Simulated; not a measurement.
# CH₄ClF₂NSi: a short trajectory

What does CH₄ClF₂NSi do in its first 100 fs at constant energy, with the temperature set to 500 K?

Program: an electronic-structure code, Gaussian basis. Level of theory: PBE/def2-SVP. These are calculated values, not measurements.

### Step 1. The geometry

An earlier PBE0-D4 in a triple-zeta def2 set relaxation fixed the geometry.

SMILES `CN[Si](F)(F)Cl`, 10 atoms, charge 0, spin multiplicity 1.

Atoms are counted from 1 here; the program's logs count them from 0.

Bond lengths: C1–N2 1.449 Å, C1–H7 1.094 Å, C1–H8 1.091 Å, C1–H9 1.093 Å, N2–Si3 1.672 Å, N2–H10 1.007 Å, Si3–F4 1.582 Å, Si3–F5 1.579 Å, Si3–Cl6 2.026 Å. Angles: N2–C1–H7 112.3°, N2–C1–H8 109.7°, N2–C1–H9 111.0°, H7–C1–H8 107.7°, H7–C1–H9 108.6°, H8–C1–H9 107.2°, C1–N2–Si3 126.7°, C1–N2–H10 115.1°, Si3–N2–H10 117.9°, N2–Si3–F4 114.8°, N2–Si3–F5 107.8°, N2–Si3–Cl6 112.1°, F4–Si3–F5 106.3°, F4–Si3–Cl6 105.1°, F5–Si3–Cl6 110.5°.

Coordinates:

```xyz
10
CH4ClF2NSi
C    -0.3425   -0.5941   -1.2548
N     0.4798    0.2059   -0.3696
Si    0.2418    0.4498    1.2671
F     0.5315   -0.8123    2.1760
F     1.2448    1.5747    1.7373
Cl   -1.6681    0.9792    1.6897
H     0.1315   -1.5454   -1.5158
H    -1.2945   -0.8187   -0.7707
H    -0.5689   -0.0520   -2.1765
H     1.3278    0.5617   -0.7799
```

### Step 2. Dynamics

The input, in.yaml:

```yaml
crystal:
  periodic: [false, false, false]
  atoms:
    - {symbol: C, position_ang: [-0.342545, -0.594107, -1.254829]}
    - {symbol: N, position_ang: [0.479800, 0.205870, -0.369611]}
    - {symbol: Si, position_ang: [0.241770, 0.449815, 1.267127]}
    - {symbol: F, position_ang: [0.531530, -0.812330, 2.176019]}
    - {symbol: F, position_ang: [1.244807, 1.574702, 1.737263]}
    - {symbol: Cl, position_ang: [-1.668113, 0.979228, 1.689659]}
    - {symbol: H, position_ang: [0.131497, -1.545364, -1.515772]}
    - {symbol: H, position_ang: [-1.294522, -0.818674, -0.770681]}
    - {symbol: H, position_ang: [-0.568856, -0.052018, -2.176513]}
    - {symbol: H, position_ang: [1.327832, 0.561678, -0.779863]}
basis:
  gaussian: {orbitals: def2-SVP}
hamiltonian: {xc: {name: PBE}}
md: {timestep: 2 fs, n_steps: 50, ensemble: nve, temperature: 500, initial_velocities: maxwell_boltzmann, seed: 533}
```

Run with:

```sh
> dft run in.yaml --threads 4 --pin off --events-out ev --progress --plain --max-ram 10444MiB
```

Log:

```text
Functional definition: PBE
  name "PBE"
  cite "Perdew, Burke & Ernzerhof, Phys. Rev. Lett. 77, 3865 (1996) doi:10.1103/PhysRevLett.77.3865"
  parent pbe
  parameter kappa = 0.804
  parameter beta = 0.06672455060314922
  exchange = pbe_x(kappa = kappa, mu = beta*pi^2/3)
  correlation = pbe_c(beta = beta)
1249 factors; their error is unknown
mean field evaluation 1: about -28391.1074 eV, gradient 7.2e1 eV
mean field evaluation 2: about -28367.9798 eV, gradient 1.2e2 eV
mean field evaluation 4: about -28401.2751 eV, gradient 7.5e0 eV
mean field evaluation 8: about -28401.3743 eV, gradient 1.6e-1 eV
mean field evaluation 16: about -28401.2892 eV, gradient 7.7e-4 eV
mean field -28401.28918114 eV, -1043.7281263217 hartree, gradient 3.6e-5 eV, S^2 0.000000; 0 other end points of the search recorded, 0 dependent functions left out
the calculation of the forces begins
reference -28401.28921322 eV, -1043.7281275004 hartree; 33, 33 occupied and 79, 79 virtual orbitals, 1249 factors
md step     0: t =     0.00 fs  T =   500.0 K  F+E_penalty+E_count = -28401.28918114 eV  E_kin = 0.517040 eV  conserved = -28400.77214115 eV  (27 SCF iters)
these checks for a lower state are left out or cut short: starts, cluster_reference, orbital_swaps, neighbouring_geometries, increment
1249 factors; their error is unknown
mean field -28401.16780978 eV, -1043.7236660063 hartree, gradient 1.5e-5 eV, S^2 0.000000; 0 other end points of the search recorded, 0 dependent functions left out
the calculation of the forces begins
reference -28401.16784135 eV, -1043.7236671665 hartree; 33, 33 occupied and 79, 79 virtual orbitals, 1249 factors
md step     1: t =     2.00 fs  T =   421.8 K  F+E_penalty+E_count = -28401.16780978 eV  E_kin = 0.436135 eV  conserved = -28400.73167485 eV  (30 SCF iters)
these checks for a lower state are left out or cut short: starts, cluster_reference, orbital_swaps, neighbouring_geometries, increment
1249 factors; their error is unknown
mean field evaluation 32: about -28401.0717 eV, gradient 1.5e-5 eV
mean field -28401.07166030 eV, -1043.7201325783 hartree, gradient 1.5e-5 eV, S^2 0.000000; 0 other end points of the search recorded, 0 dependent functions left out
the calculation of the forces begins
reference -28401.07169198 eV, -1043.7201337424 hartree; 33, 33 occupied and 79, 79 virtual orbitals, 1249 factors
md step     2: t =     4.00 fs  T =   323.0 K  F+E_penalty+E_count = -28401.07166030 eV  E_kin = 0.334000 eV  conserved = -28400.73766063 eV  (30 SCF iters)
[... from here on, the SCF cycles and remarks between the steps are left out ...]
md step     3: t =     6.00 fs  T =   264.2 K  F+E_penalty+E_count = -28401.00583645 eV  E_kin = 0.273237 eV  conserved = -28400.73259974 eV  (29 SCF iters)
md step     4: t =     8.00 fs  T =   266.5 K  F+E_penalty+E_count = -28401.02103206 eV  E_kin = 0.275597 eV  conserved = -28400.74543491 eV  (29 SCF iters)
md step     5: t =    10.00 fs  T =   290.1 K  F+E_penalty+E_count = -28401.01577000 eV  E_kin = 0.299943 eV  conserved = -28400.71582746 eV  (29 SCF iters)
md step     6: t =    12.00 fs  T =   434.9 K  F+E_penalty+E_count = -28401.21971099 eV  E_kin = 0.449758 eV  conserved = -28400.76995332 eV  (29 SCF iters)
md step     7: t =    14.00 fs  T =   386.3 K  F+E_penalty+E_count = -28401.13046167 eV  E_kin = 0.399422 eV  conserved = -28400.73103932 eV  (30 SCF iters)
md step     8: t =    16.00 fs  T =   410.3 K  F+E_penalty+E_count = -28401.16876489 eV  E_kin = 0.424303 eV  conserved = -28400.74446140 eV  (29 SCF iters)
md step     9: t =    18.00 fs  T =   388.0 K  F+E_penalty+E_count = -28401.15812584 eV  E_kin = 0.401233 eV  conserved = -28400.75689234 eV  (30 SCF iters)
md step    10: t =    20.00 fs  T =   267.9 K  F+E_penalty+E_count = -28401.01653670 eV  E_kin = 0.276982 eV  conserved = -28400.73955510 eV  (30 SCF iters)
md step    11: t =    22.00 fs  T =   214.9 K  F+E_penalty+E_count = -28400.96399891 eV  E_kin = 0.222175 eV  conserved = -28400.74182424 eV  (29 SCF iters)
md step    12: t =    24.00 fs  T =   196.6 K  F+E_penalty+E_count = -28400.93873707 eV  E_kin = 0.203338 eV  conserved = -28400.73539917 eV  (30 SCF iters)
md step    13: t =    26.00 fs  T =   247.1 K  F+E_penalty+E_count = -28401.00286550 eV  E_kin = 0.255516 eV  conserved = -28400.74734919 eV  (30 SCF iters)
md step    14: t =    28.00 fs  T =   337.3 K  F+E_penalty+E_count = -28401.08269751 eV  E_kin = 0.348802 eV  conserved = -28400.73389544 eV  (30 SCF iters)
md step    15: t =    30.00 fs  T =   429.3 K  F+E_penalty+E_count = -28401.19574352 eV  E_kin = 0.443939 eV  conserved = -28400.75180500 eV  (30 SCF iters)
md step    16: t =    32.00 fs  T =   391.8 K  F+E_penalty+E_count = -28401.13407760 eV  E_kin = 0.405178 eV  conserved = -28400.72889972 eV  (29 SCF iters)
md step    17: t =    34.00 fs  T =   369.2 K  F+E_penalty+E_count = -28401.14035979 eV  E_kin = 0.381818 eV  conserved = -28400.75854134 eV  (29 SCF iters)
md step    18: t =    36.00 fs  T =   212.1 K  F+E_penalty+E_count = -28400.93192127 eV  E_kin = 0.219326 eV  conserved = -28400.71259513 eV  (29 SCF iters)
md step    19: t =    38.00 fs  T =   189.8 K  F+E_penalty+E_count = -28400.94551505 eV  E_kin = 0.196294 eV  conserved = -28400.74922084 eV  (29 SCF iters)
md step    20: t =    40.00 fs  T =   183.9 K  F+E_penalty+E_count = -28400.92151829 eV  E_kin = 0.190167 eV  conserved = -28400.73135167 eV  (30 SCF iters)
md step    21: t =    42.00 fs  T =   266.7 K  F+E_penalty+E_count = -28401.01113618 eV  E_kin = 0.275772 eV  conserved = -28400.73536386 eV  (30 SCF iters)
md step    22: t =    44.00 fs  T =   381.2 K  F+E_penalty+E_count = -28401.14563157 eV  E_kin = 0.394173 eV  conserved = -28400.75145811 eV  (30 SCF iters)
md step    23: t =    46.00 fs  T =   430.8 K  F+E_penalty+E_count = -28401.20001447 eV  E_kin = 0.445485 eV  conserved = -28400.75452970 eV  (29 SCF iters)
md step    24: t =    48.00 fs  T =   395.9 K  F+E_penalty+E_count = -28401.14874417 eV  E_kin = 0.409431 eV  conserved = -28400.73931364 eV  (29 SCF iters)
md step    25: t =    50.00 fs  T =   363.8 K  F+E_penalty+E_count = -28401.11815578 eV  E_kin = 0.376158 eV  conserved = -28400.74199768 eV  (29 SCF iters)
md step    26: t =    52.00 fs  T =   284.8 K  F+E_penalty+E_count = -28401.05461867 eV  E_kin = 0.294487 eV  conserved = -28400.76013192 eV  (28 SCF iters)
md step    27: t =    54.00 fs  T =   177.2 K  F+E_penalty+E_count = -28400.89184407 eV  E_kin = 0.183242 eV  conserved = -28400.70860188 eV  (30 SCF iters)
md step    28: t =    56.00 fs  T =   263.5 K  F+E_penalty+E_count = -28401.02837412 eV  E_kin = 0.272496 eV  conserved = -28400.75587782 eV  (30 SCF iters)
md step    29: t =    58.00 fs  T =   234.7 K  F+E_penalty+E_count = -28400.96282593 eV  E_kin = 0.242721 eV  conserved = -28400.72010518 eV  (31 SCF iters)
md step    30: t =    60.00 fs  T =   341.3 K  F+E_penalty+E_count = -28401.10015403 eV  E_kin = 0.352905 eV  conserved = -28400.74724901 eV  (31 SCF iters)
md step    31: t =    62.00 fs  T =   373.4 K  F+E_penalty+E_count = -28401.12246339 eV  E_kin = 0.386083 eV  conserved = -28400.73637997 eV  (29 SCF iters)
md step    32: t =    64.00 fs  T =   314.7 K  F+E_penalty+E_count = -28401.06770361 eV  E_kin = 0.325380 eV  conserved = -28400.74232369 eV  (30 SCF iters)
md step    33: t =    66.00 fs  T =   232.6 K  F+E_penalty+E_count = -28400.97805799 eV  E_kin = 0.240565 eV  conserved = -28400.73749309 eV  (31 SCF iters)
md step    34: t =    68.00 fs  T =   196.4 K  F+E_penalty+E_count = -28400.94202592 eV  E_kin = 0.203062 eV  conserved = -28400.73896424 eV  (30 SCF iters)
md step    35: t =    70.00 fs  T =   180.9 K  F+E_penalty+E_count = -28400.91114825 eV  E_kin = 0.187112 eV  conserved = -28400.72403617 eV  (29 SCF iters)
md step    36: t =    72.00 fs  T =   328.3 K  F+E_penalty+E_count = -28401.10072742 eV  E_kin = 0.339453 eV  conserved = -28400.76127396 eV  (30 SCF iters)
md step    37: t =    74.00 fs  T =   373.9 K  F+E_penalty+E_count = -28401.12378358 eV  E_kin = 0.386647 eV  conserved = -28400.73713655 eV  (30 SCF iters)
md step    38: t =    76.00 fs  T =   396.7 K  F+E_penalty+E_count = -28401.15563263 eV  E_kin = 0.410268 eV  conserved = -28400.74536497 eV  (30 SCF iters)
md step    39: t =    78.00 fs  T =   364.7 K  F+E_penalty+E_count = -28401.14088307 eV  E_kin = 0.377146 eV  conserved = -28400.76373666 eV  (29 SCF iters)
md step    40: t =    80.00 fs  T =   199.6 K  F+E_penalty+E_count = -28400.92133815 eV  E_kin = 0.206388 eV  conserved = -28400.71494966 eV  (30 SCF iters)
md step    41: t =    82.00 fs  T =   209.8 K  F+E_penalty+E_count = -28400.96598084 eV  E_kin = 0.216909 eV  conserved = -28400.74907228 eV  (30 SCF iters)
md step    42: t =    84.00 fs  T =   143.6 K  F+E_penalty+E_count = -28400.88050737 eV  E_kin = 0.148480 eV  conserved = -28400.73202781 eV  (29 SCF iters)
md step    43: t =    86.00 fs  T =   188.7 K  F+E_penalty+E_count = -28400.92886989 eV  E_kin = 0.195125 eV  conserved = -28400.73374490 eV  (31 SCF iters)
md step    44: t =    88.00 fs  T =   304.8 K  F+E_penalty+E_count = -28401.04946948 eV  E_kin = 0.315187 eV  conserved = -28400.73428251 eV  (30 SCF iters)
md step    45: t =    90.00 fs  T =   351.9 K  F+E_penalty+E_count = -28401.11306468 eV  E_kin = 0.363922 eV  conserved = -28400.74914274 eV  (29 SCF iters)
md step    46: t =    92.00 fs  T =   346.4 K  F+E_penalty+E_count = -28401.08883450 eV  E_kin = 0.358165 eV  conserved = -28400.73066955 eV  (30 SCF iters)
md step    47: t =    94.00 fs  T =   365.8 K  F+E_penalty+E_count = -28401.14072067 eV  E_kin = 0.378225 eV  conserved = -28400.76249612 eV  (30 SCF iters)
md step    48: t =    96.00 fs  T =   196.7 K  F+E_penalty+E_count = -28400.92022160 eV  E_kin = 0.203397 eV  conserved = -28400.71682474 eV  (30 SCF iters)
md step    49: t =    98.00 fs  T =   180.1 K  F+E_penalty+E_count = -28400.94651096 eV  E_kin = 0.186283 eV  conserved = -28400.76022822 eV  (29 SCF iters)
these checks for a lower state are left out or cut short: starts, cluster_reference, orbital_swaps, neighbouring_geometries, increment
1249 factors; their error is unknown
mean field -28400.88426112 eV, -1043.7132457854 hartree, gradient 2.0e-5 eV, S^2 0.000000; 0 other end points of the search recorded, 0 dependent functions left out
the calculation of the forces begins
reference -28400.88429308 eV, -1043.7132469601 hartree; 33, 33 occupied and 79, 79 virtual orbitals, 1249 factors
1249 factors; their error is unknown
mean field evaluation 416: about -28400.5058 eV, gradient 1.4e1 eV
mean field -28400.88426112 eV, -1043.7132457854 hartree, gradient 2.5e-5 eV, S^2 0.000000; 1 other end points of the search recorded, 0 dependent functions left out
the calculation of the forces begins
reference -28400.88429308 eV, -1043.7132469601 hartree; 33, 33 occupied and 79, 79 virtual orbitals, 1249 factors
md step    50: t =   100.00 fs  T =   145.4 K  F+E_penalty+E_count = -28400.88426112 eV  E_kin = 0.150321 eV  conserved = -28400.73394002 eV  (29 SCF iters)
Total energy: -28400.88429308 eV, -1043.7132469601 hartree
Atom 0 at    -0.041233    -0.849255    -1.208471 Å, force    -2.688970     0.546558    -0.272668 eV/Å
Atom 1 at     0.375914     0.368853    -0.491081 Å, force     1.333557    -0.198914     0.683616 eV/Å
Atom 2 at     0.188055     0.493225     1.234790 Å, force     0.697620    -0.738769     0.131711 eV/Å
Atom 3 at     0.493056    -0.960682     2.029637 Å, force    -0.367328     1.499630    -0.854200 eV/Å
Atom 4 at     1.317181     1.579698     1.735222 Å, force    -0.675728    -0.406333    -0.077582 eV/Å
Atom 5 at    -1.724982     1.060614     1.830710 Å, force     0.615804    -0.145256    -0.142671 eV/Å
Atom 6 at     0.081015    -1.934440    -0.852112 Å, force     0.632822     1.310534     0.176661 eV/Å
Atom 7 at    -1.183910    -0.722093    -1.333987 Å, force     0.915785    -0.534254     0.218989 eV/Å
Atom 8 at     0.254948    -0.736656    -2.246478 Å, force     0.624281    -0.297579    -0.659218 eV/Å
Atom 9 at     1.154829     0.944507    -0.936891 Å, force    -1.087844    -1.035615     0.795363 eV/Å
Dipole moment:     0.059799    -0.047012    -0.567552 e Å
```

Wall time 50 s (4 threads of Arm Neoverse V2, shared host).

### Step 3. Frames and traces

Every 4 steps, with energies from the start:

```tsv
time (fs)	T (K)	potential (meV)	conserved (meV)	Si3–Cl6 (Å)
0.0	500	0.0	0.00	2.026
8.0	267	268.1	26.71	2.009
16.0	410	120.4	27.68	2.021
24.0	197	350.4	36.74	2.068
32.0	392	155.1	43.24	2.113
40.0	184	367.7	40.79	2.116
48.0	396	140.4	32.83	2.063
56.0	264	260.8	16.26	1.992
64.0	315	221.5	29.82	1.980
72.0	328	188.5	10.87	2.048
80.0	200	367.8	57.19	2.123
88.0	305	239.7	37.86	2.141
96.0	197	369.0	55.32	2.106
```

Positions (Å) and forces (eV/Å) at 100.0 fs:

```xyz
10

C    -0.041   -0.849   -1.208   -2.689    0.547   -0.273
N     0.376    0.369   -0.491    1.334   -0.199    0.684
Si    0.188    0.493    1.235    0.698   -0.739    0.132
F     0.493   -0.961    2.030   -0.367    1.500   -0.854
F     1.317    1.580    1.735   -0.676   -0.406   -0.078
Cl   -1.725    1.061    1.831    0.616   -0.145   -0.143
H     0.081   -1.934   -0.852    0.633    1.311    0.177
H    -1.184   -0.722   -1.334    0.916   -0.534    0.219
H     0.255   -0.737   -2.246    0.624   -0.298   -0.659
H     1.155    0.945   -0.937   -1.088   -1.036    0.795
```

### Step 4. Results

```
                              quantity                          value
                                length             50 steps of 2.0 fs
     temperature, first and last frame                     500, 145 K
              temperature, second half  mean 272 K, from 144 to 397 K
                swing of the potential                        409 meV
largest change of the conserved energy                      63.54 meV
                      range of Si3–Cl6               1.974 to 2.142 Å
```

What this shows: The temperature starts at 500 K and ranges from 144 to 500 K; in so small a system it swings widely. The conserved energy moves by 63.54 meV, 15.5 % of the potential's swing: the step is long for the fastest motion. Si3–Cl6 swings most, by 0.17 Å; no bond breaks. A run of 100 fs gives no averages.
